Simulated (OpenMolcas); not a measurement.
# Cm⁴⁺ among point charges: CASSCF levels and susceptibility

How does a field of 6 point charges split the states of Cm⁴⁺, and what χT follows?

Method: state-averaged CASSCF, spin-orbit coupling by RASSI with atomic mean-field integrals. Code: OpenMolcas 26.06.

## (1) Starting point

- Species: Cm⁴⁺ (curium, Z = 96, 92 electrons)
- Basis: ANO-RCC-VTZP [9s8p6d4f2g1h], 120 functions
- Scalar Hamiltonian: DKH2, point nucleus
- Inactive shells: 1s 2s 2p 3s 3p 3d 4s 4p 4d 4f 5s 5p 5d 6s 6p
- Active space: 6 electrons in 7 orbitals (5f)
- Some configurations of this space: 5f6
- Orbitals: optimised for the highest spin of each parity, averaged over all roots

The outer shells:

5f6
```
5f [↑ ][↑ ][↑ ][↑ ][↑ ][↑ ][  ]
```

The ion sits among 6 point charges of -0.5 e arranged as an octahedron (Oh), 2.94 Å from the ion.

Each step is its own input file, run in one work folder so that later steps find the files of earlier ones. Labels, J, g values, rates, χT and fits are worked out afterwards by a script from the matrices that RASSI stores. The input lists half of the charges; inversion (Group=XYZ) makes the rest.

## (2) One- and two-electron integrals

The input, a.inp:

```
&GATEWAY
Coord
1

Cm 0.0 0.0 0.0
Basis=ANO-RCC-VTZP
Group=XYZ
NoMove
AngMom=0.0 0.0 0.0
AMFI
XField
3 Angstrom 0
2.940000 0.000000 0.000000 -0.500000
0.000000 2.940000 0.000000 -0.500000
0.000000 0.000000 2.940000 -0.500000
&SEWARD
```

The run is started by

```
OMP_NUM_THREADS=1 MOLCAS_MEM=2252 MOLCAS_PROJECT=a pymolcas a.inp > a.log
```

The program printed:

```text
Basis set label: CM.ANO-RCC...9S8P6D4F2G1H.

      Electronic valence basis set:
      ------------------
      Associated Effective Charge  96.000000 au
      Associated Actual Charge     96.000000 au
      Nuclear Model: Point charge

      Shell  nPrim  nBasis  Cartesian Spherical Contaminant
         s      26       9        X
         p      23       8        X
         d      17       6                 X
         f      13       4                 X
         g       5       2                 X
         h       3       1                 X
                  Relativistic Douglas-Kroll-Hess integrals:
                    - DKH order of Hamiltonian: 2
                    - DKH order of Properties : 0
                  Atomic mean-field integrals
```

## (3) Reference wave functions, septets of even parity, 7 roots

The input, a.inp:

```
&RASSCF
FileOrb=start.orb
Symmetry=1
Spin=7
nActEl=6 0 0
Inactive=21 22
Ras2=0 7
CIRoot=7 7 1
SDav=7
CIMx=300
Iter=120 100
PrWF=0.3
OrbListing=Nothing
MaxOrb=0
>>> COPY $Project.JobIph JOB001
```

start.orb holds the contracted functions of the basis, ordered by shell, or the orbitals of the step before.

The program printed, shortened:

```text
[...]
      Number of active orbitals                  7
[...]
      Spin quantum number                      3.0
[...]
      Active orbitals                            0   7
[...]
      Number of CSFs                             7
      Number of root(s) required                 7
[...]
      Convergence after  9 iterations
[...]
      Natural orbitals and occupation numbers for root  1
      sym 2:   1.000000   1.000000   1.000000   1.000000   1.000000   1.000000   0.000000
      Natural orbitals and occupation numbers for root  2
      sym 2:  -0.000000   1.000000   1.000000   1.000000   1.000000   1.000000   1.000000
      Natural orbitals and occupation numbers for root  3
      sym 2:   0.000000   1.000000   1.000000   1.000000   1.000000   1.000000   1.000000
::    RASSCF root number  1 Total energy: -31190.67231279
::    RASSCF root number  2 Total energy: -31190.67231279
::    RASSCF root number  3 Total energy: -31190.67231279
::    RASSCF root number  4 Total energy: -31190.67201508
::    RASSCF root number  5 Total energy: -31190.67201508
::    RASSCF root number  6 Total energy: -31190.67201508
::    RASSCF root number  7 Total energy: -31190.67171560
```

## (4) CASSCF: quintets of even parity, 140 roots

The input, a.inp:

```
&RASSCF
FileOrb=start.orb
Symmetry=1
Spin=5
nActEl=6 0 0
Inactive=21 22
Ras2=0 7
CIRoot=140 140 1
SDav=140
CIMx=300
Iter=120 100
PrWF=0.3
OrbListing=Nothing
MaxOrb=0
CIOnly
>>> COPY $Project.JobIph JOB002
```

The run is started by

```
OMP_NUM_THREADS=1 MOLCAS_MEM=2252 MOLCAS_PROJECT=a pymolcas a.inp > a.log
```

The program printed, shortened:

```text
[...]
      Number of active orbitals                  7
[...]
      Spin quantum number                      2.0
[...]
      Active orbitals                            0   7
[...]
      Number of CSFs                           140
      Number of root(s) required               140
[...]
      Natural orbitals and occupation numbers for root  1
      sym 2:   0.781112   0.932264   0.875186   0.885830   0.930003   0.816141   0.779463
      Natural orbitals and occupation numbers for root  2
      sym 2:   0.923858   0.908187   0.911529   0.816139   0.777788   0.887500   0.774999
      Natural orbitals and occupation numbers for root  3
      sym 2:   0.775352   0.923954   0.915928   0.887189   0.817874   0.776138   0.903565
::    RASSCF root number  1 Total energy: -31190.58012272
::    RASSCF root number  2 Total energy: -31190.58012272
::    RASSCF root number  3 Total energy: -31190.58012272
[...]
::    RASSCF root number 27 Total energy: -31190.56368416
::    RASSCF root number 28 Total energy: -31190.56368416
::    RASSCF root number 29 Total energy: -31190.56350276
::    RASSCF root number 30 Total energy: -31190.56350276
```

CIOnly: the orbitals of an earlier block are kept, and only the CI is solved.

## (5) Reference wave functions, triplets of even parity, 162 roots

The input, a.inp:

```
&RASSCF
FileOrb=start.orb
Symmetry=1
Spin=3
nActEl=6 0 0
Inactive=21 22
Ras2=0 7
CIRoot=162 162 1
SDav=588
CIMx=300
Iter=120 100
PrWF=0.3
OrbListing=Nothing
MaxOrb=0
CIOnly
>>> COPY $Project.JobIph JOB003
```

The run is started by

```
OMP_NUM_THREADS=1 MOLCAS_MEM=2252 MOLCAS_PROJECT=a pymolcas a.inp > a.log
```

The program printed, shortened:

```text
[...]
      Number of active orbitals                  7
[...]
      Spin quantum number                      1.0
[...]
      Active orbitals                            0   7
[...]
      Number of CSFs                           588
      Number of root(s) required               162
[...]
      Natural orbitals and occupation numbers for root  1
      sym 2:   0.852257   0.862240   0.860106   0.849163   0.866144   0.857565   0.852525
      Natural orbitals and occupation numbers for root  2
      sym 2:   0.848600   0.862504   0.857693   0.852702   0.866578   0.859117   0.852806
      Natural orbitals and occupation numbers for root  3
      sym 2:   0.848926   0.862345   0.866279   0.852524   0.859533   0.857772   0.852621
::    RASSCF root number  1 Total energy: -31190.50314532
::    RASSCF root number  2 Total energy: -31190.50314532
::    RASSCF root number  3 Total energy: -31190.50314532
[...]
::    RASSCF root number 27 Total energy: -31190.49759445
::    RASSCF root number 28 Total energy: -31190.49757986
::    RASSCF root number 29 Total energy: -31190.49757986
::    RASSCF root number 30 Total energy: -31190.49757986
```

CIOnly: the orbitals of an earlier block are kept, and only the CI is solved.

## (6) Reference wave functions, singlets of even parity, 162 roots

The input, a.inp:

```
&RASSCF
FileOrb=start.orb
Symmetry=1
Spin=1
nActEl=6 0 0
Inactive=21 22
Ras2=0 7
CIRoot=162 162 1
SDav=490
CIMx=300
Iter=120 100
PrWF=0.3
OrbListing=Nothing
MaxOrb=0
CIOnly
>>> COPY $Project.JobIph JOB004
```

The run is started by

```
OMP_NUM_THREADS=1 MOLCAS_MEM=2252 MOLCAS_PROJECT=a pymolcas a.inp > a.log
```

The program printed, shortened:

```text
[...]
      Number of active orbitals                  7
[...]
      Spin quantum number                      0.0
[...]
      Active orbitals                            0   7
[...]
      Number of CSFs                           490
      Number of root(s) required               162
[...]
      Natural orbitals and occupation numbers for root  1
      sym 2:   0.853742   0.857653   0.860373   0.853742   0.860373   0.860373   0.853742
      Natural orbitals and occupation numbers for root  2
      sym 2:   0.434215   0.993162   1.009436   0.978031   1.009169   1.008316   0.567671
      Natural orbitals and occupation numbers for root  3
      sym 2:   1.009622   0.993162   1.008796   0.341930   1.008525   0.752287   0.885678
::    RASSCF root number  1 Total energy: -31190.46886386
::    RASSCF root number  2 Total energy: -31190.46820001
::    RASSCF root number  3 Total energy: -31190.46820000
[...]
::    RASSCF root number 27 Total energy: -31190.46211394
::    RASSCF root number 28 Total energy: -31190.46211394
::    RASSCF root number 29 Total energy: -31190.46211394
::    RASSCF root number 30 Total energy: -31190.46209712
```

CIOnly: the orbitals of an earlier block are kept, and only the CI is solved.

(Continued in part 2 of 2.)

Cost: the OpenMolcas run behind this took 1.9 min (wall time) on one thread of Arm Neoverse V1. The host was shared with other jobs, which can slow a run.
